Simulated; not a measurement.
# Ionising potassium step by step, K to K¹⁸⁺

How much does each further electron of potassium cost? Each ion is computed in its NIST ground configuration. The LB94 potential has no energy functional, so minus the highest eigenvalue is the estimate.

Program: a radial shooting solver on a logarithmic mesh, Libxc functionals. Level of theory: scalar-relativistic Kohn-Sham, LB94 model potential, spin-polarised, spherical densities, finite nucleus; open shells are filled with parallel spins first. These are calculated values, not measurements, unless marked.

### 1 The system

```
element             : potassium (Z = 19)
charges             : 0 to 18
first configuration : [Ar] 4s1
last configuration  : 1s1
```

Outer shells as boxes (Hund's rule):

K
```
[Ar] core
4s [↑ ]
```

K¹⁸⁺
```
1s [↑ ]
```

LB94 adds a gradient term to the LDA potential that gives it a −1/r tail. It is a model potential with no energy functional, so Etot and Exc are not given.

### 2 K, [Ar] 4s1

The run's settings:

```text
Z 19
configuration [Ar] 4s1
relativity scalar-relativistic
functional lda,pw
model_potential LB94
spin polarised
nucleus finite rms 3.4349 fm
c 137.035999084
```

### 3 K⁺, [Ar]

Input: that of step 2 with these lines changed.

```diff
@@ -1,3 +1,3 @@
 Z 19
-configuration [Ar] 4s1
+configuration [Ar] 4s0 3d0
 relativity scalar-relativistic
```

### 4 K²⁺, [Ne] 3s2 3p5

Input: that of step 3 with these lines changed.

```diff
@@ -1,3 +1,3 @@
 Z 19
-configuration [Ar] 4s0 3d0
+configuration [Ne] 3s2 3p5
 relativity scalar-relativistic
```

### 5 K³⁺, [Ne] 3s2 3p4

Input: that of step 4 with these lines changed.

```diff
@@ -1,3 +1,3 @@
 Z 19
-configuration [Ne] 3s2 3p5
+configuration [Ne] 3s2 3p4
 relativity scalar-relativistic
```

### 6 K⁴⁺, [Ne] 3s2 3p3

Input: that of step 5 with these lines changed.

```diff
@@ -1,3 +1,3 @@
 Z 19
-configuration [Ne] 3s2 3p4
+configuration [Ne] 3s2 3p3
 relativity scalar-relativistic
```

### 7 K⁵⁺, [Ne] 3s2 3p2

Input: that of step 6 with these lines changed.

```diff
@@ -1,3 +1,3 @@
 Z 19
-configuration [Ne] 3s2 3p3
+configuration [Ne] 3s2 3p2 4s0 3d0
 relativity scalar-relativistic
```

### 8 K⁶⁺, [Ne] 3s2 3p1

Input: that of step 7 with these lines changed.

```diff
@@ -1,3 +1,3 @@
 Z 19
-configuration [Ne] 3s2 3p2 4s0 3d0
+configuration [Ne] 3s2 3p1 4s0 3d0
 relativity scalar-relativistic
```

### 9 K⁷⁺, [Ne] 3s2

Input: that of step 8 with these lines changed.

```diff
@@ -1,3 +1,3 @@
 Z 19
-configuration [Ne] 3s2 3p1 4s0 3d0
+configuration [Ne] 3s2
 relativity scalar-relativistic
```

### 10 K⁸⁺, [Ne] 3s1

Input: that of step 9 with these lines changed.

```diff
@@ -1,3 +1,3 @@
 Z 19
-configuration [Ne] 3s2
+configuration [Ne] 3s1
 relativity scalar-relativistic
```

### 11 K⁹⁺, [Ne]

Input: that of step 10 with these lines changed.

```diff
@@ -1,3 +1,3 @@
 Z 19
-configuration [Ne] 3s1
+configuration [Ne]
 relativity scalar-relativistic
```

### 12 K¹⁰⁺, [He] 2s2 2p5

Input: that of step 11 with these lines changed.

```diff
@@ -1,3 +1,3 @@
 Z 19
-configuration [Ne]
+configuration [He] 2s2 2p5
 relativity scalar-relativistic
```

### 13 K¹¹⁺, [He] 2s2 2p4

Input: that of step 12 with these lines changed.

```diff
@@ -1,3 +1,3 @@
 Z 19
-configuration [He] 2s2 2p5
+configuration [He] 2s2 2p4
 relativity scalar-relativistic
```

### 14 K¹²⁺, [He] 2s2 2p3

Input: that of step 13 with these lines changed.

```diff
@@ -1,3 +1,3 @@
 Z 19
-configuration [He] 2s2 2p4
+configuration [He] 2s2 2p3 3s0 3p0
 relativity scalar-relativistic
```

### 15 K¹³⁺, [He] 2s2 2p2

Input: that of step 14 with these lines changed.

```diff
@@ -1,3 +1,3 @@
 Z 19
-configuration [He] 2s2 2p3 3s0 3p0
+configuration [He] 2s2 2p2
 relativity scalar-relativistic
```

### 16 K¹⁴⁺, [He] 2s2 2p1

Input: that of step 15 with these lines changed.

```diff
@@ -1,3 +1,3 @@
 Z 19
-configuration [He] 2s2 2p2
+configuration [He] 2s2 2p1 3s0 3p0
 relativity scalar-relativistic
```

### 17 K¹⁵⁺, [He] 2s2

Input: that of step 16 with these lines changed.

```diff
@@ -1,3 +1,3 @@
 Z 19
-configuration [He] 2s2 2p1 3s0 3p0
+configuration [He] 2s2 2p0 3s0
 relativity scalar-relativistic
```

### 18 K¹⁶⁺, [He] 2s1

Input: that of step 17 with these lines changed.

```diff
@@ -1,3 +1,3 @@
 Z 19
-configuration [He] 2s2 2p0 3s0
+configuration [He] 2s1 2p0 3s0
 relativity scalar-relativistic
```

### 19 K¹⁷⁺, [He]

Input: that of step 18 with these lines changed.

```diff
@@ -1,3 +1,3 @@
 Z 19
-configuration [He] 2s1 2p0 3s0
+configuration [He]
 relativity scalar-relativistic
```

### 20 K¹⁸⁺, 1s1

Input: that of step 19 with these lines changed.

```diff
@@ -1,3 +1,3 @@
 Z 19
-configuration [He]
+configuration 1s1
 relativity scalar-relativistic
```

What does the calculation give? Wanted: for each run, species; configuration; −ε(HOMO); NIST; error.

The runs gave:

```
species  configuration  −ε(HOMO) (eV)           NIST (eV)  error (%)
      K       [Ar] 4s1          4.941        4.341 (exp.)      +13.8
     K⁺           [Ar]         31.329       31.625 (exp.)       -0.9
    K²⁺   [Ne] 3s2 3p5         45.754  45.803 (semi-emp.)       -0.1
    K³⁺   [Ne] 3s2 3p4         61.394   60.92 (semi-emp.)       +0.8
    K⁴⁺   [Ne] 3s2 3p3         80.438    82.7 (semi-emp.)       -2.7
    K⁵⁺   [Ne] 3s2 3p2         98.396    99.4 (semi-emp.)       -1.0
    K⁶⁺   [Ne] 3s2 3p1         117.33        117.6 (exp.)       -0.2
    K⁷⁺       [Ne] 3s2         156.09  154.87 (semi-emp.)       +0.8
    K⁸⁺       [Ne] 3s1         178.22  175.82 (semi-emp.)       +1.4
    K⁹⁺           [Ne]         496.54   503.7 (semi-emp.)       -1.4
   K¹⁰⁺   [He] 2s2 2p5         558.83     566 (semi-emp.)       -1.2
   K¹¹⁺   [He] 2s2 2p4         622.87     631 (semi-emp.)       -1.3
   K¹²⁺   [He] 2s2 2p3         706.26   714.7 (semi-emp.)       -1.2
   K¹³⁺   [He] 2s2 2p2         777.51   786.3 (semi-emp.)       -1.1
   K¹⁴⁺   [He] 2s2 2p1         850.28   860.9 (semi-emp.)       -1.2
   K¹⁵⁺       [He] 2s2         960.61   967.7 (semi-emp.)       -0.7
   K¹⁶⁺       [He] 2s1         1031.7     1034.5 (theory)       -0.3
   K¹⁷⁺           [He]         4574.0     4610.8 (theory)       -0.8
   K¹⁸⁺            1s1         4891.6     4934.0 (theory)       -0.9
```

**Reading.** Reference values: NIST Atomic Spectra Database (exp. measured, semi-emp. semi-empirical, theory a theoretical value adopted there). Per unit of the charge left behind, the cost jumps most at K¹⁷⁺ ([He]): from 1031.7 to 4574.0 eV. There the highest level belongs to another shell. The eigenvalue estimates miss the measured or semi-empirical entries by +0.2 % in the signed mean; the largest miss is +13.8 % (K). Open shells are spherical and high-spin; term and fine-structure splittings are not resolved.

**Sources of the measured values.**

From NIST Atomic Spectra Database: ionisation energy of K 4.34066 eV; ionisation energy of K⁺ 31.625 eV; ionisation energy of K⁶⁺ 117.56 ± 0.11 eV.

Time and hardware: 19 timed runs behind this took 0.03 to 5.9 s of wall time each (median 0.11 s), on one thread (processor not recorded).
